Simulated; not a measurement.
**CaPb: convergence with k mesh**

Input of the first run (k mesh 2 × 2 × 2); the others differ in this setting and in those tied to it:

input.yaml

```yaml
crystal:
  lattice:
    - [3.5666355947, 0.0, 0.0]
    - [0.0, 3.5666355947, 0.0]
    - [0.0, 0.0, 4.62751189]
  atoms:
    - { symbol: Pb, position: [0.504432, 0.502287, 0.502908] }
    - { symbol: Ca, position: [0.011377, -0.004925, 0.000897] }
hamiltonian:
  xc: pbe
  pseudopotentials: { kind: paw }
kpoints:
  mp_grid: { grid: [2, 2, 2] }
scf:
  occupations: { method: cold, width: 0.1 }
output:
  forces: true
  stress: true
  eigenvalues: true
```

Potentials or basis: built-in PAW.

Run with:

```sh
$ dft run input.yaml --threads 2 --pin off --max-ram 5632MiB --backend cpu --events-out ev --progress --plain --runs-dir out
```

The cell isn't the ideal one: atoms moved at random, drawn with an rms of 0.05 Å.

The cell comes from a database or a generator and needn't be the stable form of this composition.

Hardware: 2 threads of Intel(R) Xeon(R) Processor @ 2.50GHz (Skylake/Cascade Lake) (shared host).

Problem. The values tried are 2 × 2 × 2, 3 × 3 × 2, 4 × 4 × 3, 4 × 4 × 4, 6 × 6 × 4, 7 × 7 × 5, 9 × 9 × 7, 10 × 10 × 8, 12 × 12 × 10, loosest first. From which on does the largest force stay within 0.005 eV/Å of the tightest run that finished?

Solution. From 6 × 6 × 4 on.

```csv
k mesh,"energy less the tightest run, at zero smearing (meV/atom)",pressure (GPa),largest force (eV/Å),SCF cycles,CPU time (s),peak memory (GiB)
2 × 2 × 2,-445.00,-2.20,0.073,5,2,0.3
3 × 3 × 2,59.78,1.20,0.062,8,2.8,0.31
4 × 4 × 3,143.15,0.97,0.058,5,4.4,0.34
4 × 4 × 4,128.42,1.14,0.055,6,5.8,0.35
6 × 6 × 4,2.83,1.17,0.067,6,11,0.39
7 × 7 × 5,4.60,1.02,0.072,6,16,0.43
9 × 9 × 7,3.98,0.97,0.068,6,39,0.57
10 × 10 × 8,8.55,1.10,0.069,6,53,0.67
12 × 12 × 10,0.00,0.96,0.070,6,96,0.94
```

Not settled before the last step: the energy (to 1 meV/atom), the pressure (to 0.1 GPa). Meshes of other sizes hit other points, so gaps and Fermi surfaces needn't settle smoothly. The tightest run that finished is the yardstick and may itself not be fully converged.

Spin-orbit coupling is left out, which matters for the levels of Pb.
